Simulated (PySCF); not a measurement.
**Si5H12: NMR shifts at several levels of theory**

How much do the NMR shifts of Si5H12 (`[SiH3][Si]([SiH3])([SiH3])[SiH3]`) depend on the level of theory, and what does each level cost?

Programs: PySCF 2.14.0, with density-fitted response routines of our own. Each step states its level of theory. These are calculated values for one molecule in the gas phase, unless marked as measured. Atoms count from 0, in the outputs and in this text.

**Measured values to compare with.**

From C. Corminboeuf, T. Heine, J. Weber, Chem. Phys. Lett. 357 (2002) 1: 29Si shift of Si0, Si2, Si3, Si4 against TMS (phase not stated) -89.6 ppm; 29Si shift of Si1 against TMS (phase not stated) -165.9 ppm.

The runs below are set against these values where they give the same quantity.

### Step 1. The starting structure

17 atoms, charge 0, multiplicity 1; geometry from: GFN2-xTB. The atoms were then displaced at random by about 0.03 Å, so the start is not that level's minimum.

Bonds of the start (Å): Si0–Si1 2.35, Si1–Si2 2.36, Si1–Si3 2.25, Si1–Si4 2.34, Si0–H5 1.56, Si0–H6 1.43, Si0–H7 1.44, Si2–H8 1.56, Si2–H9 1.44, Si2–H10 1.42, Si3–H11 1.52, Si3–H12 1.43, Si3–H13 1.51, Si4–H14 1.46, Si4–H15 1.50, Si4–H16 1.49.

### Step 2. Relaxing the molecule at PBE0-D3(BJ)/def2-SVP

Job settings and geometry (Å):

```
{"job": {"xc": "PBE0", "basis": "def2-SVP", "d3": "d3bj", "grid": 1, "shake": 0.03, "kind": "geom"}, "charge": 0, "multiplicity": 1}
Si    -0.076970    -1.130870    -2.079260
Si    -0.015850    -0.000220    -0.014490
Si    -0.199730     2.336700    -0.277420
Si    -1.672650    -0.723590     1.323200
Si     2.035830    -0.563140     0.970890
H     -0.710520    -0.187750    -3.149470
H     -0.955790    -2.254440    -2.041220
H      1.216670    -1.480710    -2.592820
H      0.916890     3.056390     0.537760
H     -1.412060     2.877020     0.281730
H     -0.054170     2.769390    -1.619520
H     -3.045570    -0.637820     0.666410
H     -1.701530    -2.099840     1.705680
H     -1.962480     0.050870     2.591080
H      2.544400    -1.868090     0.543810
H      3.092540     0.479530     0.738500
H      1.958450    -0.599970     2.455560
```

The run is started by

```bash
$ OMP_NUM_THREADS=1 python probes_run.py task.json out
```

This one command runs all jobs of the session in turn.

The log of the run:

```text
step   0  E = -1453.58581809  max force = 0.044461
step   1  E = -1453.60492284  max force = 0.016836
step   2  E = -1453.60674819  max force = 0.003377
step   3  E = -1453.60702094  max force = 0.000827
step   4  E = -1453.60713917  max force = 0.001557
step   5  E = -1453.60751978  max force = 0.002587
step   6  E = -1453.60806242  max force = 0.003946
step   7  E = -1453.60871199  max force = 0.004646
step   8  E = -1453.60923433  max force = 0.002896
step   9  E = -1453.60962681  max force = 0.000874
step  10  E = -1453.60970904  max force = 0.000886
step  11  E = -1453.60992452  max force = 0.000683
step  12  E = -1453.60998184  max force = 0.000637
step  13  E = -1453.61004947  max force = 0.000430
step  14  E = -1453.61011389  max force = 0.000378
step  15  E = -1453.61018226  max force = 0.000783
step  16  E = -1453.61023431  max force = 0.000739
step  17  E = -1453.61026325  max force = 0.000363
step  18  E = -1453.61027227  max force = 0.000228
optimisation converged
```

It took 3.8 min on 1 thread of Arm Neoverse V1, shared host; peak memory 0.6 GiB.

Relaxation path:

```tsv
step	energy from step 0 (eV)	largest force component (eV/Å)
0	0.0000	2.2863
1	-0.5199	0.8657
2	-0.5695	0.1737
3	-0.5770	0.0425
4	-0.5802	0.0801
5	-0.5905	0.1330
6	-0.6053	0.2029
7	-0.6230	0.2389
8	-0.6372	0.1489
9	-0.6479	0.0449
10	-0.6501	0.0456
11	-0.6560	0.0351
12	-0.6575	0.0328
13	-0.6594	0.0221
14	-0.6611	0.0194
15	-0.6630	0.0403
16	-0.6644	0.0380
17	-0.6652	0.0187
18	-0.6654	0.0117
```

Close pairs (by a distance rule), those that changed most:

```tsv
bond	before (Å)	after (Å)	change (Å)
Si1–Si3	2.249	2.342	+0.093
Si2–H10	1.418	1.496	+0.078
Si0–H6	1.427	1.496	+0.069
Si3–H12	1.429	1.496	+0.067
Si0–H5	1.561	1.496	-0.065
Si2–H8	1.559	1.496	-0.063
Si0–H7	1.435	1.496	+0.061
Si2–H9	1.440	1.496	+0.055
```

The final coordinates are the input of the step that follows.

```tsv
at the end point	value
rotational constants (GHz, main isotopes)	1.033, 1.029, 1.025
dipole moment (D)	0.02
```

### Step 3. Nuclear shieldings: PBE0/cc-pVDZ

Job settings and geometry (Å):

```
{"job": {"kind": "nmr", "xc": "PBE0", "basis": "cc-pVDZ", "pop": true}, "charge": 0, "multiplicity": 1}
Si    -0.205077    -1.024987    -2.094479
Si    -0.009245     0.008737    -0.001158
Si    -0.131402     2.333321    -0.259426
Si    -1.728606    -0.735277     1.404673
Si     2.051774    -0.563160     0.955824
H     -1.521901    -0.684530    -2.716626
H     -0.113394    -2.510278    -1.943257
H      0.891206    -0.560653    -2.999899
H      0.027576     3.007752     1.065978
H     -1.453741     2.718672    -0.842541
H      0.956224     2.801348    -1.173527
H     -3.061912    -0.389899     0.821520
H     -1.643891    -2.219398     1.571986
H     -1.608569    -0.090989     2.749138
H      2.134595    -2.044674     1.144588
H      3.174645    -0.124924     0.070354
H      2.199179     0.102400     2.287272
```

With the program's defaults for keys left out, this is: GIAO PBE0/cc-pVDZ NMR shielding, non-relativistic, gas phase.

The log of the run:

```text
coarse grid: 15560 points
cycle   1  E = -1454.0101496190  dE = -3.502e-01  |g| = 1.240e-01  |ddm| = 6.704e+00
cycle   2  E = -1454.0147048387  dE = -4.555e-03  |g| = 4.481e-02  |ddm| = 5.926e-01
cycle   3  E = -1454.0152246321  dE = -5.198e-04  |g| = 2.808e-02  |ddm| = 2.046e-01
cycle   4  E = -1454.0155597460  dE = -3.351e-04  |g| = 4.578e-03  |ddm| = 8.960e-02
cycle   5  E = -1454.0155672667  dE = -7.521e-06  |g| = 6.099e-04  |ddm| = 1.788e-02
final grid: 124096 points
cycle   6  E = -1454.0403817722  dE = -3.318e-06  |g| = 1.139e-03  |ddm| = 2.178e-02
cycle   7  E = -1454.0403819519  dE = -1.797e-07  |g| = 8.104e-04  |ddm| = 6.947e-03
cycle   8  E = -1454.0403822117  dE = -2.598e-07  |g| = 1.691e-04  |ddm| = 3.071e-03
cycle   9  E = -1454.0403822238  dE = -1.210e-08  |g| = 2.373e-05  |ddm| = 5.057e-04
cycle  10  E = -1454.0403822240  dE = -2.165e-10  |g| = 2.403e-06  |ddm| = 1.014e-04
converged SCF energy = -1454.0403822240

GIAO shielding tensors (ppm)
atom      isotropic    diamagn.    paramagn.     s11        s22        s33       span
  0 Si     506.755     882.831    -376.077    498.393    498.995    522.876     24.484
  1 Si     550.477     886.074    -335.597    549.325    550.549    551.557      2.232
  2 Si     506.805     882.817    -376.012    498.588    499.129    522.697     24.108
  3 Si     506.799     882.828    -376.029    498.393    499.037    522.966     24.573
  4 Si     506.756     882.853    -376.097    498.439    498.757    523.071     24.631
  5 H       27.555      29.858      -2.303     24.035     25.330     33.302      9.267
  6 H       27.559      29.876      -2.317     24.032     25.357     33.287      9.255
  7 H       27.557      29.872      -2.315     24.032     25.346     33.293      9.261
  8 H       27.556      29.850      -2.294     24.023     25.348     33.297      9.274
  9 H       27.551      29.835      -2.284     24.021     25.328     33.303      9.282
 10 H       27.556      29.858      -2.303     24.029     25.358     33.280      9.250
 11 H       27.552      29.845      -2.292     24.021     25.318     33.318      9.297
 12 H       27.562      29.880      -2.318     24.042     25.366     33.277      9.235
 13 H       27.559      29.864      -2.304     24.037     25.347     33.294      9.257
 14 H       27.563      29.902      -2.339     24.045     25.358     33.286      9.240
 15 H       27.559      29.882      -2.323     24.038     25.331     33.307      9.269
 16 H       27.560      29.894      -2.333     24.043     25.347     33.290      9.247
```

It took 20 s on 1 thread of Arm Neoverse V1, shared host; peak memory 0.71 GiB.

Shifts follow as δ = σ(reference) − σ, with reference shieldings (ppm) from runs at the same level and on the same kind of geometry: 1H TMS 31.29, 29Si TMS 418.6. The references are single molecules in the gas phase. Atoms listed in one row are averaged.

```tsv
atoms	environment	σ (ppm)	δ (ppm)	measured
H5, H6, H7, H8, H9 and 7 more	hydrogen on a silicon bonded to Si	27.56	3.73	–
Si0, Si2, Si3, Si4	silicon bonded to Si, 3 H	506.8	-88.2	-89.6
Si1	silicon bonded to 4 Si	550.5	-131.9	-165.9
```

Measured data from: C. Corminboeuf, T. Heine, J. Weber, Chem. Phys. Lett. 357 (2002) 1, against TMS.

Charges from the same density, by scheme (e):

```tsv
atoms	Mulliken	IAO	Hirshfeld	ESP fit
Si0, Si2, Si3, Si4	0.13	0.29	0.21	0.08
Si1	-0.28	-0.12	0.01	0.05
```

Mayer bond orders: Si0–Si1 0.95, Si1–Si2 0.95, Si1–Si3 0.95, Si1–Si4 0.95.

### Step 4. Shielding tensors: PBE0/aug-cc-pVDZ

Same as in step 3 but for these lines:

```diff
@@ -1,2 +1,2 @@
-{"job": {"kind": "nmr", "xc": "PBE0", "basis": "cc-pVDZ", "pop": true}, "charge": 0, "multiplicity": 1}
+{"job": {"kind": "nmr", "xc": "PBE0", "basis": "aug-cc-pVDZ", "pop": true}, "charge": 0, "multiplicity": 1}
 Si    -0.205077    -1.024987    -2.094479
```

Method: GIAO PBE0/aug-cc-pVDZ NMR shielding, non-relativistic, gas phase.

The log of the run:

```text
coarse grid: 15560 points
cycle   1  E = -1454.0156864584  dE = -3.578e-01  |g| = 1.263e-01  |ddm| = 8.216e+00
cycle   2  E = -1454.0203579618  dE = -4.672e-03  |g| = 4.059e-02  |ddm| = 9.222e-01
cycle   3  E = -1454.0207180128  dE = -3.601e-04  |g| = 2.764e-02  |ddm| = 2.372e-01
cycle   4  E = -1454.0210465081  dE = -3.285e-04  |g| = 4.629e-03  |ddm| = 9.106e-02
cycle   5  E = -1454.0210541785  dE = -7.670e-06  |g| = 7.293e-04  |ddm| = 1.991e-02
final grid: 124096 points
cycle   6  E = -1454.0459642472  dE = -8.332e-06  |g| = 1.243e-03  |ddm| = 1.353e-01
cycle   7  E = -1454.0459644743  dE = -2.271e-07  |g| = 8.952e-04  |ddm| = 1.236e-02
cycle   8  E = -1454.0459647892  dE = -3.149e-07  |g| = 1.979e-04  |ddm| = 3.554e-03
cycle   9  E = -1454.0459648058  dE = -1.664e-08  |g| = 3.867e-05  |ddm| = 6.983e-04
cycle  10  E = -1454.0459648064  dE = -5.834e-10  |g| = 3.937e-06  |ddm| = 2.054e-04
converged SCF energy = -1454.0459648064

GIAO shielding tensors (ppm)
atom      isotropic    diamagn.    paramagn.     s11        s22        s33       span
  0 Si     506.487     892.504    -386.016    494.229    494.847    530.385     36.156
  1 Si     558.302     876.921    -318.619    557.102    558.379    559.426      2.324
  2 Si     506.588     892.509    -385.922    494.492    494.945    530.327     35.835
  3 Si     506.538     892.506    -385.969    494.211    494.927    530.475     36.264
  4 Si     506.412     892.500    -386.088    494.152    494.660    530.424     36.272
  5 H       27.522      31.202      -3.680     24.088     25.296     33.181      9.092
  6 H       27.523      31.219      -3.696     24.081     25.322     33.165      9.084
  7 H       27.523      31.224      -3.701     24.084     25.312     33.174      9.090
  8 H       27.522      31.229      -3.707     24.075     25.314     33.177      9.102
  9 H       27.518      31.218      -3.700     24.076     25.294     33.183      9.107
 10 H       27.521      31.235      -3.714     24.079     25.324     33.160      9.081
 11 H       27.520      31.198      -3.679     24.077     25.284     33.198      9.121
 12 H       27.526      31.222      -3.696     24.089     25.332     33.157      9.068
 13 H       27.524      31.199      -3.675     24.086     25.313     33.171      9.085
 14 H       27.527      31.197      -3.670     24.093     25.323     33.164      9.071
 15 H       27.523      31.181      -3.657     24.089     25.297     33.184      9.095
 16 H       27.525      31.196      -3.671     24.094     25.312     33.170      9.077
```

Wall time 43 s (1 thread of Arm Neoverse V1, shared host); peak memory 0.92 GiB.

In short: δ Si0 -89.8, Si1 -141.6, H5 3.87 ppm (means over like atoms).

### Step 5. Nuclear shieldings: PBE0/pcSseg-0

Same as in step 4 but for these lines:

```diff
@@ -1,2 +1,2 @@
-{"job": {"kind": "nmr", "xc": "PBE0", "basis": "aug-cc-pVDZ", "pop": true}, "charge": 0, "multiplicity": 1}
+{"job": {"kind": "nmr", "xc": "PBE0", "basis": "pcSseg-0", "pop": true}, "charge": 0, "multiplicity": 1}
 Si    -0.205077    -1.024987    -2.094479
```

With the program's defaults for keys left out, this is: GIAO PBE0/pcSseg-0 NMR shielding, non-relativistic, gas phase.

The log of the run:

```text
coarse grid: 15560 points
cycle   1  E = -1452.1190199804  dE = -4.727e-01  |g| = 1.784e-01  |ddm| = 3.746e+00
cycle   2  E = -1452.1238979064  dE = -4.878e-03  |g| = 1.044e-01  |ddm| = 3.838e-01
cycle   3  E = -1452.1273564088  dE = -3.459e-03  |g| = 1.770e-02  |ddm| = 2.086e-01
cycle   4  E = -1452.1274833478  dE = -1.269e-04  |g| = 6.541e-03  |ddm| = 5.261e-02
cycle   5  E = -1452.1274990690  dE = -1.572e-05  |g| = 5.745e-04  |ddm| = 1.228e-02
cycle   6  E = -1452.1274991900  dE = -1.210e-07  |g| = 1.822e-05  |ddm| = 1.260e-03
final grid: 124096 points
cycle   7  E = -1452.3076999223  dE = -6.123e-06  |g| = 7.058e-04  |ddm| = 1.351e-02
cycle   8  E = -1452.3076999806  dE = -5.834e-08  |g| = 5.366e-04  |ddm| = 2.574e-03
cycle   9  E = -1452.3077000883  dE = -1.077e-07  |g| = 8.487e-05  |ddm| = 1.246e-03
cycle  10  E = -1452.3077000913  dE = -2.986e-09  |g| = 2.048e-05  |ddm| = 2.127e-04
cycle  11  E = -1452.3077000914  dE = -1.460e-10  |g| = 3.245e-06  |ddm| = 4.073e-05
converged SCF energy = -1452.3077000914

GIAO shielding tensors (ppm)
atom      isotropic    diamagn.    paramagn.     s11        s22        s33       span
  0 Si     488.363     880.736    -392.374    468.011    468.688    528.388     60.377
  1 Si     567.418     884.193    -316.775    566.321    567.555    568.378      2.057
  2 Si     488.582     880.719    -392.137    468.340    469.148    528.257     59.917
  3 Si     488.423     880.739    -392.315    468.085    468.728    528.457     60.372
  4 Si     488.153     880.762    -392.609    467.837    468.079    528.544     60.706
  5 H       29.392      29.889      -0.497     25.242     27.159     35.777     10.535
  6 H       29.394      29.894      -0.500     25.233     27.193     35.756     10.523
  7 H       29.393      29.893      -0.500     25.237     27.181     35.761     10.525
  8 H       29.395      29.879      -0.484     25.231     27.187     35.767     10.535
  9 H       29.391      29.869      -0.478     25.234     27.164     35.777     10.543
 10 H       29.391      29.879      -0.488     25.231     27.192     35.750     10.519
 11 H       29.391      29.879      -0.488     25.229     27.153     35.792     10.563
 12 H       29.394      29.897      -0.503     25.241     27.197     35.743     10.502
 13 H       29.395      29.891      -0.496     25.241     27.178     35.766     10.526
 14 H       29.395      29.918      -0.523     25.242     27.189     35.754     10.512
 15 H       29.396      29.905      -0.510     25.243     27.164     35.780     10.537
 16 H       29.391      29.918      -0.527     25.238     27.174     35.762     10.524
```

Run time: 9.3 s. Hardware: 1 thread of Arm Neoverse V1, shared host; peak memory 0.54 GiB.

This run: δ Si0 -139.9, Si1 -218.9, H5 3.44 ppm (means over like atoms).

### Step 6. Run by run: NMR shifts

Shifts (ppm), means over like atoms, with basis size and wall time:

```tsv
run	H5	Si0	Si1	functions	time
PBE0/cc-pVDZ	3.73	-88.2	-131.9	150	20 s
PBE0/aug-cc-pVDZ	3.87	-89.8	-141.6	243	43 s
PBE0/pcSseg-0	3.44	-139.9	-218.9	89	9.3 s
measured	–	-89.6	-165.9	–	–
```

Measured: C. Corminboeuf, T. Heine, J. Weber, Chem. Phys. Lett. 357 (2002) 1.

### Step 7. Results

```
                                                               quantity                                         value
                                   rotational constants (main isotopes)                          1.03, 1.03, 1.02 GHz
  1H shifts against TMS (PBE0/cc-pVDZ, means over atoms taken as alike)                                      3.73 ppm
29Si shifts against TMS (PBE0/cc-pVDZ, means over atoms taken as alike)                             -88.2, -131.9 ppm
                               measured, and computed on the same scale  Si0 δ -89.6, -88.2; Si1 δ -165.9, -131.9 ppm
                                              range of the shift of Si1                          -218.9 to -131.9 ppm
```

In words: Single values in the summary come from the first run of each kind that ended normally (PBE0/cc-pVDZ), which need not be the best level. The start was shaken at random, so part of the energy gained undoes that. Relaxing lowered the energy by 0.665 eV in 18 steps; the close pair that moved most is Si1–Si3, from 2.249 to 2.342 Å. At PBE0/cc-pVDZ: Shielding is most anisotropic at Si0, Si2, Si3, Si4 (span 24 ppm, paramagnetic term -376 ppm). Against the measured 29Si shifts the unscaled results are off by 17.7 ppm on average (signed mean +17.7, 2 signals). Vibration, temperature and solvent are missing from the calculation, and it holds one conformer, so part of the miss against the measured shifts is not the functional's. In ppm, Si1 moves most: its shift spreads over 87.0 ppm, from -218.9 (PBE0/pcSseg-0) to -131.9 (PBE0/cc-pVDZ). Most of that comes from the computed reference, not from the atom's own shielding. For the 2 measured 29Si shifts, PBE0/aug-cc-pVDZ misses least (12.3 ppm, 43 s) and PBE0/pcSseg-0 most (51.6 ppm, 9.3 s). One molecule ranks no method: errors cancel, and vibration and temperature are missing from all runs.
